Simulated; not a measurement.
# Li3AsF6: normal modes, part 3 of 3

This session takes Li3AsF6 and sets out to relax the cell and compute the harmonic modes.

DFT PBEsol, scalar-relativistic, plane waves, PAW. Earlier steps stand in the parts before.

## (4) Variant: chi_scale 0.3

The input, input.yaml:

```yaml
crystal:
  lattice:
    - [0.0, 3.9586714048, 3.9586714048]
    - [3.9586714048, 0.0, 3.9586714048]
    - [3.9586714048, 3.9586714048, 0.0]
  atoms:
    - { symbol: Li, position: [0.25, 0.25, 0.25] }
    - { symbol: Li, position: [0.75, 0.75, 0.75] }
    - { symbol: Li, position: [0.5, 0.5, 0.5] }
    - { symbol: As, position: [0.0, 0.0, 0.0] }
    - { symbol: F, position: [0.2549739613, 0.2549739613, 0.7450260387] }
    - { symbol: F, position: [0.2549739613, 0.7450260387, 0.7450260387] }
    - { symbol: F, position: [0.7450260387, 0.7450260387, 0.2549739613] }
    - { symbol: F, position: [0.2549739613, 0.7450260387, 0.2549739613] }
    - { symbol: F, position: [0.7450260387, 0.2549739613, 0.7450260387] }
    - { symbol: F, position: [0.7450260387, 0.2549739613, 0.2549739613] }
basis:
  ecutwfc: 420
kpoints:
  mp_grid: { grid: [6, 6, 6] }
hamiltonian:
  xc: pbesol
scf:
  occupations: { method: gaussian, width: 0.02 }
  initial_density: { chi_scale: 0.3 }
output:
  forces: true
  eigenvalues: true
  stress: true
```

Run with:

```
> dft run input.yaml --threads 2 --pin off --max-ram 5120MiB --backend cpu --events-out ev --progress --plain --runs-dir out
```

Output (excerpt; [...] marks lines left out):

```text
Warning: RAYON_NUM_THREADS=2 ignored (pool sized by the plan → 2); use --threads N
[...]
Pseudopotentials: kind: paw
Pseudopotential: Li, paw, valence charge 3, recommended cutoff 420 eV (normal), Li.paw
Pseudopotential: As, paw, valence charge 15, recommended cutoff 420 eV (normal), As.paw
Pseudopotential: F, paw, valence charge 7, recommended cutoff 420 eV (normal), F.paw
Functional definition: PBEsol
[...]
Crystal: 10 atoms, lattice volume = 124.073 Å³
[...]
  atom   5  F      0.00000000    -0.00000000    -0.00017686
  atom   6  F      0.00017686    -0.00000000    -0.00000000
  atom   7  F      0.00000000     0.00000000     0.00017686
  atom   8  F      0.00000000    -0.00017686    -0.00000000
[...]
--- Stress (GPa, compression-positive) ---
       -0.013873       0.000000       0.000000
        0.000000      -0.013873      -0.000000
        0.000000       0.000000      -0.013873
  P = ⅓ Tr σ = -0.0139 GPa (-0.139 kbar)
--- Band table (eV; the first three rows and the last of 16) ---
[...]
```

Run time: 3.2 s. Hardware: 2 threads of Arm Neoverse V2, shared host; peak memory 0.4 GiB.

| run | ending | energy change | pressure (GPa) | gap (eV) | force (eV/Å) | cycles | time |
| --- | --- | --- | --- | --- | --- | --- | --- |
| step 3 | converged | 0 | 0.0 | 3.97 | 0.00 | - | 15 s |
| variant | converged | 0.0 meV/atom | 0.0 | 3.97 | 0.00 | 10 | 3.2 s |

The changed start doesn't alter the result here (within 0.5 meV/atom).

## (5) The reference: the undisturbed cell on the scan's mesh

The input, input.yaml:

```yaml
crystal:
  lattice:
    - [0.0, 3.9586714048, 3.9586714048]
    - [3.9586714048, 0.0, 3.9586714048]
    - [3.9586714048, 3.9586714048, 0.0]
  atoms:
    - { symbol: Li, position: [0.25, 0.25, 0.25] }
    - { symbol: Li, position: [0.75, 0.75, 0.75] }
    - { symbol: Li, position: [0.5, 0.5, 0.5] }
    - { symbol: As, position: [0.0, 0.0, 0.0] }
    - { symbol: F, position: [0.2549739613, 0.2549739613, 0.7450260387] }
    - { symbol: F, position: [0.2549739613, 0.7450260387, 0.7450260387] }
    - { symbol: F, position: [0.7450260387, 0.7450260387, 0.2549739613] }
    - { symbol: F, position: [0.2549739613, 0.7450260387, 0.2549739613] }
    - { symbol: F, position: [0.7450260387, 0.2549739613, 0.7450260387] }
    - { symbol: F, position: [0.7450260387, 0.2549739613, 0.2549739613] }
basis:
  ecutwfc: 420
kpoints:
  mp_grid: { grid: [6, 6, 6] }
hamiltonian:
  xc: pbesol
scf:
  occupations: { method: gaussian, width: 0.05 }
output:
  forces: true
  stress: true
  eigenvalues: true
```

Run with:

```
> dft run input.yaml --threads 2 --pin off --max-ram 5120MiB --backend cpu --events-out ev --progress --plain --runs-dir out
```

Output:

```text
Warning: RAYON_NUM_THREADS=2 ignored (pool sized by the plan → 2); use --threads N
[... 8 set-up lines as earlier in the session ...]
Crystal: 10 atoms, lattice volume = 124.073 Å³
Basis set: ecut = 420 eV, 2421 PW (Γ), exchange–correlation on 80×80×80 points (8 copies of the dense FFT grid, shifted against one another)
Bands: 43, of which v1, the nominal top of the filled ones, is band 33 counted from 1 (32 counted from 0)
[... 1 set-up line as earlier in the session ...]
Space group: Fm-3m (ITA 225), of the structure as read, at distance tolerance 5.0e-5 Å
k-points: 16 of 216
[... 12 set-up lines as earlier in the session ...]
SCF iter   1: F=—  HF=-10231.173171 eV  |F-HF|=—  |Δ(HF+E_count)|=         —  Δρ=1.38e-2  dr2=1.65e-1  ethr=1.77e-3  ⟨swp⟩=6.1  Hψ=2869  notcnv=0  defer=5
preconditioner: auto → Resta (q_TF=auto, 2.456 Å⁻¹)  ε∞=3.3  [insulator: Δε(μ)=3.854 eV  Ē_g=15.527 eV  σ=0.050 eV  W_gap=1.00  n_scr=26 (ndim 8)  ℏωp=23.6 eV  f_vac=0.195  D(μ)=0.00/eV (n_scr^D=0)  ε∞_Penn≈3.3]
SCF iter   2: F=—  HF=-10231.127094 eV  |F-HF|=—  |Δ(HF+E_count)|=   4.61e-2  Δρ=3.10e-3  dr2=5.73e-3  ethr=2.51e-4  ⟨swp⟩=2.0  Hψ=1155  notcnv=0  defer=84
SCF iter   3: F=—  HF=-10231.125969 eV  |F-HF|=—  |Δ(HF+E_count)|=   1.12e-3  Δρ=1.00e-3  dr2=1.55e-3  ethr=8.68e-6  ⟨swp⟩=2.1  Hψ=929  notcnv=0  defer=52
automatic band count: iteration 3 solves 41 bands in place of 43: the levels show a gap, and the empty bands left out lie too high to hold charge; the band table lists the bands solved (type scf.n_extra_bands for more)
SCF iter   4: F=—  HF=-10231.126106 eV  |F-HF|=—  |Δ(HF+E_count)|=   1.36e-4  Δρ=2.97e-4  dr2=2.18e-4  ethr=2.35e-6  ⟨swp⟩=2.9  Hψ=1161  notcnv=0  defer=52
SCF iter   5: F=—  HF=-10231.126112 eV  |F-HF|=—  |Δ(HF+E_count)|=   5.80e-6  Δρ=9.96e-5  dr2=3.00e-5  ethr=3.30e-7  ⟨swp⟩=2.0  Hψ=1083  notcnv=0  defer=52
SCF iter   6: F=—  HF=-10231.126096 eV  |F-HF|=—  |Δ(HF+E_count)|=   1.52e-5  Δρ=2.82e-5  dr2=1.03e-6  ethr=4.54e-8  ⟨swp⟩=2.2  Hψ=1071  notcnv=0  defer=52
SCF iter   7: F=-10231.126097 eV  HF=-10231.126097 eV  |F-HF|=1.91e-9  |Δ(HF+E_count)|=   3.38e-7  Δρ=4.57e-6  dr2=1.40e-8  ethr=1.52e-10  ⟨swp⟩=7.8  Hψ=2901  notcnv=0
SCF 1 converged in 7 iterations: F = -10231.126097 eV  dr2 = 1.40e-8
SCF converged after 7 iterations
Free energy (F): -10231.126097 eV
Harris-Foulkes:  -10231.126097 eV  (|F-HF|=1.91e-9)
Internal energy: -10231.126097 eV  (E = F + TS)
E sigma→0 (E₀):  -10231.126097 eV
Fermi energy:    5.208237 eV
--- Per-component energies (eV) ---
  E_band       = -848.654545
  E_kinetic    = 1400.714055
  E_local      = -6616.961851  (includes V_loc(G=0)·N_el)
  E_nonlocal   = -325.231166
  E_hartree    = 2807.993229
  E_xc         = -582.621268
  E_vxc        = -729.023485  (∫ρ·V_xc dr)
  E_paw        = -3010.371049  (= ΣΔE_a)
  E_vpaw       = -194.146597  (= ΣTr[D̂ρ^β])
  E_aug_tail   = 0.012170  (compensation charges beyond the density's cutoff)
  E_ewald      = -3905.881302
  E_core_change = 1.221085  (= ΣΔE_core)
  E_smearing   = -0.000000  (= −TS)
  E_closure    = 0.000000  (closes the sum)
  Σ components = -10231.126097   (vs F -10231.126097, Δ=0.00e0)
--- Forces (eV/Å), atoms counted from 1 ---
  atom   1  Li    -0.00000000    -0.00000000    -0.00000000
  atom   2  Li    -0.00000000     0.00000000    -0.00000000
  atom   3  Li     0.00000000    -0.00000000     0.00000000
  atom   4  As    -0.00000000     0.00000000     0.00000000
  atom   5  F      0.00000000    -0.00000000    -0.00015588
  atom   6  F      0.00015588     0.00000000    -0.00000000
  atom   7  F      0.00000000    -0.00000000     0.00015588
  atom   8  F      0.00000000    -0.00015588     0.00000000
  atom   9  F     -0.00000000     0.00015588     0.00000000
  atom  10  F     -0.00015588    -0.00000000     0.00000000
  max |Σ_I F_I| component: 4.85e-18 eV/Å
--- Stress (GPa, compression-positive) ---
       -0.013751       0.000000      -0.000000
       -0.000000      -0.013751       0.000000
       -0.000000      -0.000000      -0.013751
  P = ⅓ Tr σ = -0.0138 GPa (-0.138 kbar)
--- Band table (eV; the first three rows and the last of 16) ---
  k-point 0: bands = ["-42.7178", "-42.7172", "-39.1356", "-32.8344", "-32.8344", "-32.8160", "-32.8160", "-32.8160", "-19.8766", "-19.1753", "-19.1753", "-19.1753", "-18.8292", "-18.8292", "-7.5292", "-3.1608", "-3.1608", "-3.1608", "-1.7191", "-1.7191", "-1.7191", "-0.5120", "-0.5120", "-0.0995", "-0.0995", "-0.0995", "-0.0378", "-0.0378", "-0.0378", "0.5283", "0.5283", "0.5283", "2.1614", "7.1926", "8.0521", "8.0521", "8.0521", "10.2505", "11.5570", "11.5570", "11.5570"]
  k-point 1: bands = ["-42.7177", "-42.7172", "-39.1356", "-32.8344", "-32.8344", "-32.8160", "-32.8160", "-32.8160", "-19.8426", "-19.2164", "-19.1555", "-19.1555", "-18.8518", "-18.8518", "-7.4789", "-3.1956", "-3.0369", "-3.0369", "-1.6761", "-1.6346", "-1.6346", "-0.6511", "-0.6511", "-0.2976", "-0.1994", "-0.1994", "-0.0596", "-0.0226", "-0.0226", "0.4452", "0.4452", "0.4840", "2.3724", "7.2307", "8.2003", "8.2052", "8.2052", "10.2921", "11.5502", "11.5687", "11.5687"]
  k-point 2: bands = ["-42.7176", "-42.7173", "-39.1356", "-32.8344", "-32.8344", "-32.8160", "-32.8160", "-32.8160", "-19.7564", "-19.3165", "-19.1029", "-19.1029", "-18.9099", "-18.9099", "-7.3745", "-3.2699", "-2.7174", "-2.7174", "-1.5418", "-1.4557", "-1.4557", "-0.9587", "-0.9587", "-0.7793", "-0.4916", "-0.4916", "0.0472", "0.0472", "0.0509", "0.2893", "0.2893", "0.3643", "2.7082", "7.2866", "8.5040", "8.5040", "8.6153", "10.3142", "11.5495", "11.5495", "11.5679"]
  k-point 15: bands = ["-42.7175", "-42.7174", "-39.1356", "-32.8344", "-32.8344", "-32.8160", "-32.8159", "-32.8159", "-19.6222", "-19.2608", "-19.1974", "-19.1915", "-18.9895", "-18.8665", "-7.1994", "-2.8516", "-2.8179", "-2.6921", "-1.6304", "-1.4536", "-1.3446", "-1.0435", "-0.7503", "-0.6778", "-0.5004", "-0.4373", "-0.3442", "-0.3286", "-0.1301", "-0.1264", "0.0538", "0.3914", "3.1950", "8.0929", "8.1588", "8.1590", "9.6988", "10.3896", "10.4176", "10.9408", "11.6068"]
```

It took 2.2 s on 2 threads of Arm Neoverse V2, shared host; peak memory 0.41 GiB.

The reference gives a free energy of -10231.1261 eV, pressure -0.01 GPa, largest force 0.000 eV/Å and gap on the mesh 3.97 eV.

## (6) Changed: ecutwfc 600 eV, scf.algorithm density_mixing

input.yaml, as its differences from that of step 5:

```diff
@@ -17,3 +17,3 @@
 basis:
-  ecutwfc: 420
+  ecutwfc: "600 eV"
 kpoints:
@@ -24,5 +24,6 @@
   occupations: { method: gaussian, width: 0.05 }
+  algorithm: density_mixing
 output:
   forces: true
+  eigenvalues: true
   stress: true
-  eigenvalues: true
```

Run with:

```
> dft run input.yaml --threads 2 --pin off --max-ram 5120MiB --backend cpu --events-out ev --progress --plain --runs-dir out
```

Output (excerpt; [...] marks lines left out):

```text
Warning: RAYON_NUM_THREADS=2 ignored (pool sized by the plan → 2); use --threads N
[...]
[... 5 set-up lines as earlier in the session ...]
[...]
Crystal: 10 atoms, lattice volume = 124.073 Å³
[...]
  atom   5  F      0.00000000    -0.00000000     0.00039165
  atom   6  F     -0.00039165     0.00000000    -0.00000000
  atom   7  F      0.00000000    -0.00000000    -0.00039165
  atom   8  F      0.00000000     0.00039165    -0.00000000
[...]
--- Stress (GPa, compression-positive) ---
       -0.016778       0.000000       0.000000
        0.000000      -0.016778      -0.000000
        0.000000      -0.000000      -0.016778
  P = ⅓ Tr σ = -0.0168 GPa (-0.168 kbar)
--- Band table (eV; the first three rows and the last of 16) ---
[...]
```

Wall time 3.4 s (2 threads of Arm Neoverse V2, shared host); peak memory 0.51 GiB.

| run | ending | energy change | pressure (GPa) | gap (eV) | force (eV/Å) | cycles | time |
| --- | --- | --- | --- | --- | --- | --- | --- |
| step 5 | converged | 0 | 0.0 | 3.97 | 0.00 | 7 | 2.2 s |
| variant | converged | -3.5 meV/atom | 0.0 | 3.97 | 0.00 | 7 | 3.4 s |

Changing the cutoff and solver moves the energy by -3.5 meV/atom. More plane waves (600 against 420 eV) lower the energy, so the reference carries about that much basis error. Cost: 3.4 s against 2.2 s.

## (7) Harmonic modes of this cell

input.yaml, as its differences from that of step 5:

```diff
@@ -25,4 +25,8 @@
 output:
-  forces: true
-  stress: true
   eigenvalues: true
+phonons:
+  method: fd
+  supercell: [1, 1, 1]
+  amplitude: 0.02
+  eigenvectors: true
+  dielectric: false
```

Run with:

```
> dft run input.yaml --threads 2 --pin off --max-ram 5120MiB --backend cpu --events-out ev --progress --plain --runs-dir out
```

Output (excerpt; [...] marks lines left out):

```text
Warning: RAYON_NUM_THREADS=2 ignored (pool sized by the plan → 2); use --threads N
[...]
[... 5 set-up lines as earlier in the session ...]
[...]
Crystal: 10 atoms, lattice volume = 124.073 Å³
[...]
  Γ frequencies (cm⁻¹): -229.37 -229.37 -229.37 -217.19 -217.19 -217.19 -158.95 -158.95 -158.95 -15.41 -15.41 -15.41 0.00 0.00 0.00 203.69 203.69 203.69 259.25 259.25 259.25 319.87 319.87 319.87 371.61 371.61 410.26 410.26 410.26 543.24
  density of states and harmonic sums: on the 14×14×14 q-mesh, interpolated from the force constants of a 1×1×1 supercell (no non-analytic term)
  largest difference from the sums on the solved wave vectors: F 1.14e0 eV, S 1.60e-3 and C_V 4.70e-4 eV/K
[...]
```

Run time: 48 s. Hardware: 2 threads of Arm Neoverse V2, shared host; peak memory 0.57 GiB.

The modes, lowest first (cm⁻¹, without the LO–TO term): 1: 229i, 2: 229i, 3: 229i, 4: 217i, 5: 217i, 6: 217i, 7: 159i, 8: 159i, 9: 159i, 10: 15i, 11: 15i, 12: 15i, 13: 0, 14: 0, 15: 0, 16: 204, 17: 204, 18: 204, 19: 259, 20: 259, 21: 259, 22: 320, 23: 320, 24: 320, 25: 372, 26: 372, 27: 410, 28: 410, 29: 410, 30: 543. Three modes near zero are the rigid translations.

## (8) What came out

This closing draws on all 3 parts. Changes of volume or cell count from the first structure of part 1.

```
                                                                      quantity                                                                      value
                                                   relaxed cell (conventional)  a = 7.917 Å, b = 7.917 Å, c = 7.917 Å, α = 90.00°, β = 90.00°, γ = 90.00°
                                                          space group (0.01 Å)                                                            Fm-3m (No. 225)
                                                                        volume                                                              12.41 Å³/atom
       formation energy (elements from runs with the same settings, not shown)                                                              -2.33 eV/atom
                                                                         modes                                                   30 from 229i to 543 cm⁻¹
                               step 4, run with chi_scale 0.3 (against step 3)                                                               0.0 meV/atom
step 6, run with ecutwfc 600 eV, scf.algorithm density_mixing (against step 5)                                                              -3.5 meV/atom
```

**Reading.** The cell shrank by 4.1 % in volume on relaxing. 12 modes are unstable at this geometry, the strongest at 229i cm⁻¹.
